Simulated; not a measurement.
**Ni: biaxial against axial strain**

The task, for Ni: map the energy over biaxial and axial strain.

Method: DFT PBEsol, scalar-relativistic, plane waves, PAW.

## Step 1: The starting structure

It takes space group Im-3m (No. 229, cubic). Conventional cell: a = 2.767 Å, b = 2.767 Å, c = 2.767 Å, α = 90.00°, β = 90.00°, γ = 90.00°. Ni (site symmetry m-3m) is surrounded by 8 Ni at 2.40 Å.

As a file:

```
CELL_PARAMETERS angstrom
-1.38372 1.38372 1.38372
1.38372 -1.38372 1.38372
1.38372 1.38372 -1.38372
ATOMIC_POSITIONS crystal
Ni 0.00000 0.00000 0.00000
```

It goes back to an entry of the Materials Project, which need not be the stable form.

The cell is taken as given, not relaxed at this level.

## Step 2: Zero of energy

Reference values: F = -5804.8750 eV; pressure -2.74 GPa; largest force 0.000 eV/Å; gap on the mesh none (metal). It was computed beforehand with the settings of the runs below.

## Step 3: Setting up biaxial against axial strain

The cell is strained by p along both x and y and by q along z, with fractional coordinates fixed.

## Step 4: Point p = -0.080, q = -0.080

Contents of input.yaml:

```yaml
crystal:
  lattice:
    - [-1.2730182324, 1.2730182324, 1.2730182324]
    - [1.2730182324, -1.2730182324, 1.2730182324]
    - [1.2730182324, 1.2730182324, -1.2730182324]
  atoms:
    - { symbol: Ni, position: [0.0, 0.0, 0.0], spin: 0.5 }
basis:
  ecutwfc: 420
kpoints:
  mp_grid: { grid: [24, 24, 24] }
hamiltonian:
  xc: pbesol
scf:
  occupations: { method: gaussian, width: 0.15 }
output:
  forces: true
  stress: true
  eigenvalues: true
  populations: true
magnetization:
  spin_polarized: true
```

Launch:

```bash
> dft run input.yaml --threads 1 --pin off --max-ram 2560MiB --backend cpu --events-out ev --progress --plain --runs-dir out
```

Output, cut to the lines that bear on the results:

```text
Warning: RAYON_NUM_THREADS=1 ignored (pool sized by the plan → 1); use --threads N
[...]
Pseudopotentials: kind: paw
Pseudopotential: Ni, paw, valence charge 18, recommended cutoff 420 eV (normal), Ni.paw
Functional definition: PBEsol
[...]
Crystal: 1 atoms, lattice volume = 8.252 Å³
Basis set: ecut = 420 eV, 177 PW (Γ), exchange–correlation on 30×30×30 points (8 copies of the dense FFT grid, shifted against one another)
Bands: 14, of which v1, the nominal top of the filled ones, is band 9 counted from 1 (8 counted from 0)
Symmetry: 48 space group operations
Space group: Im-3m (ITA 229), of the structure as read, at distance tolerance 2.0e-5 Å
Magnetic group: BNS 229.140 (UNI 1642), of the structure as read, at distance tolerance 2.0e-5 Å
k-points: 413 of 13824
[...]
Starting moments: Σ|m| = 0.5 μB on 1 of 1 site
[...]
SCF iter   1: F=—  HF=-5802.810496 eV  |F-HF|=—  |Δ(HF+E_count)|=         —  Δρ=1.41e-1 (↑1.41e-1 ↓5.94e-2)  dr2=1.71e0  dr2_m=1.69e-1  M=0.185 μB ∫|m|=0.190 μB  β_m=0.30  ethr=3.10e-3  ⟨swp⟩=5.1  Hψ=58950  notcnv=0
[...]
Starting moments: Σ|m| = 2 μB on 1 of 1 site
[...]
spin-set hold released at iteration 7 (site moments contracting): the magnetisation degrees of freedom join the quasi-Newton model from the next iteration; the mixer history was flushed
[...]
SCF iter  17: F=-5804.376480 eV  HF=-5804.376480 eV  |F-HF|=9.09e-13  |Δ(HF+E_count)|=  2.76e-10  Δρ=4.41e-7 (↑4.41e-7 ↓4.28e-7)  dr2=1.34e-12  dr2_m=1.21e-11  M=0.000 μB ∫|m|=0.000 μB  ethr=1.00e-12  ⟨swp⟩=1.3  Hψ=31416  notcnv=0
[...]
WARN: the starting moments were not kept: the SCF closed with an absolute magnetisation of 1.6e-6 μB, where they sum to 0.5 μB in size (1 site). That is at most 0.1 of that sum. Measured as dr2_m measures the in/out step, that magnetisation stands 8.0e-12 eV from none, at or under the [...]
SCF converged after 13 iterations
Magnetization: 0.0000 μB (9.0000 up, 9.0000 down)
Absolute magnetization: 0.0000 μB (∫|ρ↑−ρ↓|, with the PAW one-centre terms)
Spin contamination: 0.0000 ħ² per cell (⟨S²⟩ above its minimum at these occupations)
Per-site moments (μB) at R_I (Å): [(1.6114534879858774e-6, 0.9095345562098088)]
Free energy (F): -5804.376480 eV
[...]
E sigma→0 (E₀):  -5804.368638 eV
Entropy (-TS):   -0.015684 eV (-15.684 meV/atom)
Fermi energy:    25.082567 eV
[...]
--- Forces (eV/Å), atoms counted from 1 ---
  atom   1  Ni    -0.00000000     0.00000000    -0.00000000
[...]
--- Stress (GPa, compression-positive) ---
       91.961958      -0.000000      -0.000000
        0.000000      91.961958      -0.000000
       -0.000000       0.000000      91.961958
  P = ⅓ Tr σ = 91.9620 GPa (919.620 kbar)
--- Band table (eV; the first three rows and the last of 826) ---
  k-point 0 ↑: bands = ["-78.2208", "-38.4216", "-38.4216", "-38.4216", "14.0214", "22.2229", "22.2229", "22.2229", "24.2289", "24.2289", "53.9978", "53.9978", "53.9978", "60.7809"]
[...]
--- Löwdin populations: 1 site ---
  site symbol       q [e]    m [muB]
     0     Ni     17.7815     0.0000
  spilling = 0.012141 (of n_electrons = 18.000000)
```

Run time: 30 s. Hardware: 1 thread of Intel Xeon Platinum 8259CL at 2.50GHz (Skylake/Cascade Lake), shared host; peak memory 0.42 GiB.

Site by site:

```csv
atom,Löwdin electrons
Ni1,17.78
```

The Löwdin counts miss 0.22 of the 18 electrons, which the atomic orbitals do not span, so they are no charges.

## Step 5: p = -0.080, q = 0.000

input.yaml, as its differences from that of step 4:

```diff
@@ -2,5 +2,5 @@
   lattice:
-    - [-1.2730182324, 1.2730182324, 1.2730182324]
-    - [1.2730182324, -1.2730182324, 1.2730182324]
-    - [1.2730182324, 1.2730182324, -1.2730182324]
+    - [-1.2730182324, 1.2730182324, 1.38371547]
+    - [1.2730182324, -1.2730182324, 1.38371547]
+    - [1.2730182324, 1.2730182324, -1.38371547]
   atoms:
```

Launch:

```bash
> dft run input.yaml --threads 1 --pin off --max-ram 2560MiB --backend cpu --events-out ev --progress --plain --runs-dir out
```

Output, cut to the lines that bear on the results:

```text
[...]
SCF converged after 13 iterations
Magnetization: 0.2540 μB (9.1270 up, 8.8730 down)
Absolute magnetization: 0.2752 μB (∫|ρ↑−ρ↓|, with the PAW one-centre terms)
Spin contamination: 0.0011 ħ² per cell (⟨S²⟩ above its minimum at these occupations)
Per-site moments (μB) at R_I (Å): [(0.26377708248736764, 0.9366402110233604)]
Free energy (F): -5804.692004 eV
[...]
E sigma→0 (E₀):  -5804.682900 eV
Entropy (-TS):   -0.018209 eV (-18.209 meV/atom)
Fermi energy:    22.675866 eV
[...]
--- Forces (eV/Å), atoms counted from 1 ---
  atom   1  Ni     0.00000000     0.00000000    -0.00000000
[...]
--- Stress (GPa, compression-positive) ---
       46.387793      -0.000000      -0.000000
       -0.000000      46.387793      -0.000000
        0.000000       0.000000      52.920283
  P = ⅓ Tr σ = 48.5653 GPa (485.653 kbar)
--- Band table (eV; the first three rows and the last of 2126) ---
  k-point 0 ↑: bands = ["-80.5826", "-40.8681", "-40.8681", "-40.8529", "12.2604", "19.8368", "19.8368", "20.3710", "21.4503", "22.0365", "49.5006", "51.4602", "51.4602", "56.3403"]
[...]
--- Löwdin populations: 1 site ---
  site symbol       q [e]    m [muB]
     0     Ni     17.7793     0.2622
  spilling = 0.012260 (of n_electrons = 18.000000)
```

It took 45 s on 1 thread of Intel Xeon Platinum 8259CL at 2.50GHz (Skylake/Cascade Lake), shared host; peak memory 0.59 GiB.

## Step 6: Point p = -0.080, q = 0.080

input.yaml, as its differences from that of step 5:

```diff
@@ -2,5 +2,5 @@
   lattice:
-    - [-1.2730182324, 1.2730182324, 1.38371547]
-    - [1.2730182324, -1.2730182324, 1.38371547]
-    - [1.2730182324, 1.2730182324, -1.38371547]
+    - [-1.2730182324, 1.2730182324, 1.4944127076]
+    - [1.2730182324, -1.2730182324, 1.4944127076]
+    - [1.2730182324, 1.2730182324, -1.4944127076]
   atoms:
```

Launch:

```bash
> dft run input.yaml --threads 1 --pin off --max-ram 2560MiB --backend cpu --events-out ev --progress --plain --runs-dir out
```

Output, cut to the lines that bear on the results:

```text
[...]
SCF converged after 11 iterations
Magnetization: 0.5503 μB (9.2752 up, 8.7248 down)
Absolute magnetization: 0.6094 μB (∫|ρ↑−ρ↓|, with the PAW one-centre terms)
Spin contamination: 0.0039 ħ² per cell (⟨S²⟩ above its minimum at these occupations)
Per-site moments (μB) at R_I (Å): [(0.577539499258365, 0.9651460039129688)]
Free energy (F): -5804.875046 eV
[...]
E sigma→0 (E₀):  -5804.866005 eV
Entropy (-TS):   -0.018081 eV (-18.081 meV/atom)
Fermi energy:    20.722615 eV
[...]
--- Forces (eV/Å), atoms counted from 1 ---
  atom   1  Ni    -0.00000000     0.00000000    -0.00000000
[...]
--- Stress (GPa, compression-positive) ---
       16.210512       0.000000       0.000000
        0.000000      16.210512      -0.000000
        0.000000       0.000000      28.558242
  P = ⅓ Tr σ = 20.3264 GPa (203.264 kbar)
--- Band table (eV; the first three rows and the last of 2126) ---
  k-point 0 ↑: bands = ["-82.6757", "-43.0290", "-43.0290", "-42.9761", "10.7936", "17.8541", "17.8541", "18.6991", "18.9807", "19.9318", "45.9649", "49.0358", "49.0358", "52.6420"]
[...]
--- Löwdin populations: 1 site ---
  site symbol       q [e]    m [muB]
     0     Ni     17.7766     0.5718
  spilling = 0.012414 (of n_electrons = 18.000000)
```

Wall time 38 s (1 thread of Intel Xeon Platinum 8259CL at 2.50GHz (Skylake/Cascade Lake), shared host); peak memory 0.58 GiB.

## Step 7: Point p = 0.000, q = -0.080

Contents of input.yaml:

```yaml
crystal:
  lattice:
    - [-1.38371547, 1.38371547, 1.2730182324]
    - [1.38371547, -1.38371547, 1.2730182324]
    - [1.38371547, 1.38371547, -1.2730182324]
  atoms:
    - { symbol: Ni, position: [0.0, 0.0, 0.0], spin: 0.5 }
basis:
  ecutwfc: 420
kpoints:
  mp_grid: { grid: [24, 24, 24] }
hamiltonian:
  xc: pbesol
scf:
  occupations: { method: gaussian, width: 0.15 }
output:
  forces: true
  stress: true
  eigenvalues: true
  populations: true
  write_density: true
  write_potential: true
  elf: true
  volumetric_format: npy
magnetization:
  spin_polarized: true
```

Launch:

```bash
> dft run input.yaml --threads 1 --pin off --max-ram 2560MiB --backend cpu --events-out ev --progress --plain --runs-dir out
```

Output:

```text
Warning: RAYON_NUM_THREADS=1 ignored (pool sized by the plan → 1); use --threads N
Engine: dft, x86_64-unknown-linux-gnu
Pseudopotentials: kind: paw
Pseudopotential: Ni, paw, valence charge 18, recommended cutoff 420 eV (normal), Ni.paw
Functional definition: PBEsol
  exchange = pbesol_x
  correlation = pbesol_c
Crystal: 1 atoms, lattice volume = 9.750 Å³
Basis set: ecut = 420 eV, 193 PW (Γ), exchange–correlation on 32×32×32 points (8 copies of the dense FFT grid, shifted against one another)
Bands: 14, of which v1, the nominal top of the filled ones, is band 9 counted from 1 (8 counted from 0)
Symmetry: 16 space group operations
Space group: I4/mmm (ITA 139), of the structure as read, at distance tolerance 2.1e-5 Å
Magnetic group: BNS 139.531 (UNI 1191), of the structure as read, at distance tolerance 2.1e-5 Å
k-points: 1063 of 13824
Non-local potential: Ni, projectors of the file, l = 0: 3, l = 1: 2, l = 2: 3, l = 3: 1
PAW form: soft (Blöchl's): semilocal exchange-correlation on the pseudo side does not see the compensation charge
PAW frozen core: Ni, regenerated for the run's functional, and the local potential with it (the file was generated under x = pbe(κ = 0.804, μ = 0.2195149727645171), c = pbe(β = 0.06672455060314922))
PAW one-centre angular grid: Ni, 590 points (default); XC on 64 Gauss nodes
Initial density: superposition of atomic densities (chi_scale 0.1, normalization cell)
Starting moments: Σ|m| = 0.5 μB on 1 of 1 site
Initial wavefunctions: pseudopotential atomic-orbital guess
Functional: x = pbesol(κ = 0.804, μ = 0.12345679012345678), c = pbesol(β = 0.046)
SCF iter   1: F=—  HF=-5804.008692 eV  |F-HF|=—  |Δ(HF+E_count)|=         —  Δρ=9.41e-2 (↑5.81e-2 ↓9.41e-2)  dr2=1.28e0  dr2_m=3.31e-2  M=0.521 μB ∫|m|=0.543 μB  β_m=0.30  ethr=3.10e-3  ⟨swp⟩=5.0  Hψ=153821  notcnv=0
Mixer restart at iter 1: flushing history
preconditioner: auto → none  [metal: Δε(μ)=0.001 eV  Ē_g=17.169 eV  σ=0.150 eV  W_gap=0.00  n_scr=0 (ndim 8)  ℏωp=37.6 eV  f_vac=0.000  D(μ)=1.96/eV (n_scr^D=42)]
SCF iter   2: F=—  HF=-5803.741440 eV  |F-HF|=—  |Δ(HF+E_count)|=   2.67e-1  Δρ=7.08e-2 (↑7.08e-2 ↓2.50e-2)  dr2=3.87e-1  dr2_m=5.87e-2  M=0.579 μB ∫|m|=0.611 μB  β_m=0.25  ethr=3.10e-3  ⟨swp⟩=3.2  Hψ=71887  notcnv=0  defer=1174
SCF iter   3: F=—  HF=-5803.967403 eV  |F-HF|=—  |Δ(HF+E_count)|=   2.26e-1  Δρ=3.23e-2 (↑3.23e-2 ↓1.39e-2)  dr2=2.75e-2  dr2_m=3.57e-2  M=0.569 μB ∫|m|=0.602 μB  β_m=0.32  ethr=2.15e-3  ⟨swp⟩=2.7  Hψ=51141  notcnv=0  defer=1210
SCF iter   4: F=—  HF=-5804.492161 eV  |F-HF|=—  |Δ(HF+E_count)|=   5.25e-1  Δρ=1.64e-2 (↑1.64e-2 ↓7.39e-3)  dr2=1.89e-2  dr2_m=4.08e-3  M=0.542 μB ∫|m|=0.582 μB  β_m=0.56  ethr=1.53e-4  ⟨swp⟩=2.4  Hψ=57239  notcnv=0  defer=1231
SCF iter   5: F=—  HF=-5804.781756 eV  |F-HF|=—  |Δ(HF+E_count)|=   2.90e-1  Δρ=1.15e-2 (↑1.15e-2 ↓1.13e-2)  dr2=2.76e-2  dr2_m=1.84e-4  M=0.521 μB ∫|m|=0.567 μB  β_m=0.78  ethr=1.05e-4  ⟨swp⟩=2.4  Hψ=59047  notcnv=0  defer=826
SCF iter   6: F=—  HF=-5804.847368 eV  |F-HF|=—  |Δ(HF+E_count)|=   6.56e-2  Δρ=3.58e-3 (↑3.58e-3 ↓1.73e-3)  dr2=1.50e-3  dr2_m=8.95e-5  M=0.494 μB ∫|m|=0.542 μB  β_m=0.73  ethr=1.05e-4  ⟨swp⟩=2.2  Hψ=53024  notcnv=0  defer=712
SCF iter   7: F=—  HF=-5804.847148 eV  |F-HF|=—  |Δ(HF+E_count)|=   2.21e-4  Δρ=1.02e-3 (↑1.02e-3 ↓4.62e-4)  dr2=1.95e-5  dr2_m=4.73e-5  M=0.494 μB ∫|m|=0.542 μB  β_m=0.87  ethr=8.32e-6  ⟨swp⟩=1.6  Hψ=41881  notcnv=0  defer=704
SCF iter   8: F=—  HF=-5804.847142 eV  |F-HF|=—  |Δ(HF+E_count)|=   5.16e-6  Δρ=2.08e-4 (↑2.08e-4 ↓1.04e-4)  dr2=6.77e-7  dr2_m=2.13e-6  M=0.495 μB ∫|m|=0.543 μB  β_m=0.93  ethr=1.08e-7  ⟨swp⟩=1.9  Hψ=39665  notcnv=0  defer=713
SCF iter   9: F=—  HF=-5804.847142 eV  |F-HF|=—  |Δ(HF+E_count)|=   1.16e-7  Δρ=2.53e-5 (↑2.53e-5 ↓1.64e-5)  dr2=2.35e-8  dr2_m=2.63e-8  M=0.495 μB ∫|m|=0.543 μB  β_m=0.96  ethr=3.76e-9  ⟨swp⟩=1.9  Hψ=38615  notcnv=0  defer=719
SCF iter  10: F=—  HF=-5804.847142 eV  |F-HF|=—  |Δ(HF+E_count)|=   2.21e-9  Δρ=9.03e-6 (↑7.87e-6 ↓9.03e-6)  dr2=1.61e-8  dr2_m=1.41e-10  M=0.495 μB ∫|m|=0.543 μB  β_m=0.92  ethr=1.31e-10  ⟨swp⟩=1.7  Hψ=36818  notcnv=0  defer=718
SCF iter  11: F=-5804.847142 eV  HF=-5804.847142 eV  |F-HF|=1.55e-11  |Δ(HF+E_count)|=   1.48e-9  Δρ=5.38e-7 (↑5.38e-7 ↓2.03e-7)  dr2=2.74e-11  dr2_m=4.91e-12  M=0.495 μB ∫|m|=0.543 μB  ethr=8.94e-11  ⟨swp⟩=7.5  Hψ=167268  notcnv=0
SCF 1 converged in 11 iterations: F = -5804.847142 eV  dr2 = 2.74e-11
the search or the solves at the SCF's close seem to have found levels that the self-consistency loop had missed (the run counts 1). By its estimate they hold under 1e-12 electrons; where the run keeps them, the occupations were computed again with them
SCF converged after 11 iterations
Magnetization: 0.4947 μB (9.2473 up, 8.7527 down)
Absolute magnetization: 0.5436 μB (∫|ρ↑−ρ↓|, with the PAW one-centre terms)
Spin contamination: 0.0034 ħ² per cell (⟨S²⟩ above its minimum at these occupations)
Per-site moments (μB) at R_I (Å): [(0.5173126239398771, 0.9629832090291068)]
Free energy (F): -5804.847142 eV
Harris-Foulkes:  -5804.847142 eV  (|F-HF|=1.55e-11)
Internal energy: -5804.830341 eV  (E = F + TS)
E sigma→0 (E₀):  -5804.838742 eV
Entropy (-TS):   -0.016801 eV (-16.801 meV/atom)
Fermi energy:    20.497180 eV
--- Per-component energies (eV) ---
  E_band       = -242.122055
  E_kinetic    = 284.990608
  E_local      = -3255.450266  (includes V_loc(G=0)·N_el)
  E_nonlocal   = 636.274832
  E_hartree    = 1362.501547
  E_xc         = -85.555370
  E_vxc        = -110.761981  (∫ρ·V_xc dr)
  E_paw        = -1594.316866  (= ΣΔE_a)
  E_vpaw       = -522.179220  (= ΣTr[D̂ρ^β])
  E_aug_tail   = 0.000494  (compensation charges beyond the density's cutoff)
  E_ewald      = -3153.472609
  E_core_change = 0.197289  (= ΣΔE_core)
  E_smearing   = -0.016801  (= −TS)
  E_closure    = 0.000000  (closes the sum)
  Σ components = -5804.847142   (vs F -5804.847142, Δ=0.00e0)
--- Forces (eV/Å), atoms counted from 1 ---
  atom   1  Ni     0.00000000     0.00000000     0.00000000
  max |Σ_I F_I| component: 1.97e-31 eV/Å
--- Stress (GPa, compression-positive) ---
       20.077290      -0.000000      -0.000000
       -0.000000      20.077290       0.000000
        0.000000       0.000000      15.996023
  P = ⅓ Tr σ = 18.7169 GPa (187.169 kbar)
--- Band table (eV; the first three rows and the last of 2126) ---
  k-point 0 ↑: bands = ["-82.7666", "-43.1804", "-43.0696", "-43.0696", "10.6764", "17.6000", "18.1149", "18.1149", "19.1335", "19.8518", "46.9226", "46.9226", "49.3628", "52.4505"]
  k-point 1 ↑: bands = ["-82.7656", "-43.1821", "-43.0755", "-43.0694", "10.7504", "17.6032", "18.0993", "18.1508", "19.1129", "19.8474", "46.2248", "46.9232", "49.2790", "52.6870"]
  k-point 2 ↑: bands = ["-82.7628", "-43.1870", "-43.0927", "-43.0688", "10.9707", "17.6103", "18.0539", "18.2570", "19.0568", "19.8347", "44.5972", "46.8778", "49.0571", "52.0175"]
  k-point 1062 ↓: bands = ["-82.0196", "-42.7327", "-42.7242", "-42.7242", "15.8181", "15.9568", "20.9181", "20.9181", "21.1225", "29.7320", "29.7320", "33.4158", "36.3856", "37.7410"]
--- Löwdin populations: 1 site ---
  site symbol       q [e]    m [muB]
     0     Ni     17.7765     0.5130
  spilling = 0.012417 (of n_electrons = 18.000000)
```

It took 46 s on 1 thread of Intel Xeon Platinum 8259CL at 2.50GHz (Skylake/Cascade Lake), shared host; peak memory 0.59 GiB.

Site by site:

```
atom  moment in the atom's sphere (μB)  Löwdin electrons
 Ni1                              0.52             17.78
```

The Löwdin counts miss 0.22 of the 18 electrons, which the atomic orbitals do not span, so they are no charges.

The maps below are laid out on this run's own conventional cell (a, b, c = 2.767, 2.767, 2.546 Å).

Density in a lattice plane of the grid's cell (edges 2.77 and 2.55 Å, at 0.000 of the third edge), which holds Ni.

Ten even steps from ' ' (0.26 e/Å³) to '@' (60.53 e/Å³):
```
##**==::..                              ..::==**
====--....                              ....--==
::::....                                  ....::
                                                
                                                
                                                
                                                
                                                
                                                
                                                
                                                
                                                
                                                
                                                
::::....                                  ....::
====--....                              ....--==
##**==::..                              ..::==**
@@%%**--..                              ..--**%%
```
Columns run along the first of these edges and rows up along the second, over one cell in 24 and 18 even steps from the bottom left corner. Atoms in the plane (fractional): Ni at (0.00, 0.00).

ELF in the same plane.

Ten even steps from ' ' (0.18) to '@' (0.73):
```
%%##**++--::..        ......        ..::--++**##
****++==::....        ......        ....::==++**
====--::....        ..........        ....::--==
::::::..            ..........            ..::::
....              ..............              ..
                ..................              
            ..........................          
    ..........::::..............::::........    
........::::::::::..............::::::::::......
      ........::::..............::::..........  
            ..........................          
                ..................              
....              ..............              ..
::::::..            ..........            ..::::
====--::....        ..........        ....::--==
****++==::....        ......        ....::==++**
%%##**++--::..        ......        ..::--++**##
@@%%##++==::..        ......        ..::==++##%%
```
Columns run along the first of these edges and rows up along the second, over one cell in 24 and 18 even steps from the bottom left corner. Atoms in the plane (fractional): Ni at (0.00, 0.00).

Both are smooth fields of the valence electrons: close to the nuclei they are not physical.

Spin density (up less down) in a lattice plane of the grid's cell (edges 2.77 and 2.55 Å, at 0.000 of the third edge), which holds Ni.

Values in e/Å³, 12 rows by 12 columns:
```
 1.48  0.89  0.23  0.03  0.00  0.00 -0.01  0.00  0.00  0.03  0.23  0.89
 0.52  0.35  0.12  0.02  0.00  0.00 -0.01  0.00  0.00  0.02  0.11  0.34
 0.12  0.09  0.04  0.01  0.00 -0.01 -0.01 -0.01  0.00  0.01  0.04  0.09
 0.02  0.02  0.01  0.00  0.00 -0.01 -0.01 -0.01  0.00  0.00  0.01  0.02
 0.00  0.00  0.00 -0.01 -0.01 -0.01 -0.01 -0.01 -0.01 -0.01  0.00  0.00
-0.01 -0.01 -0.01 -0.01 -0.01 -0.01 -0.01 -0.01 -0.01 -0.01 -0.01 -0.01
 0.00  0.00  0.00 -0.01 -0.01 -0.01 -0.01 -0.01 -0.01 -0.01  0.00  0.00
 0.02  0.02  0.01  0.00  0.00 -0.01 -0.01 -0.01  0.00  0.00  0.01  0.02
 0.12  0.09  0.04  0.01  0.00 -0.01 -0.01 -0.01  0.00  0.01  0.04  0.09
 0.52  0.34  0.11  0.02  0.00  0.00 -0.01  0.00  0.00  0.02  0.12  0.35
 1.48  0.89  0.23  0.03  0.00  0.00 -0.01  0.00  0.00  0.03  0.23  0.89
 2.20  1.26  0.28  0.03  0.00  0.00 -0.01  0.00  0.00  0.03  0.28  1.26
```
Columns run along the first of these edges and rows up along the second, over one cell in 12 and 12 even steps from the bottom left corner. Atoms in the plane (fractional): Ni at (0.00, 0.00).

(Continued in part 2 of 2.)
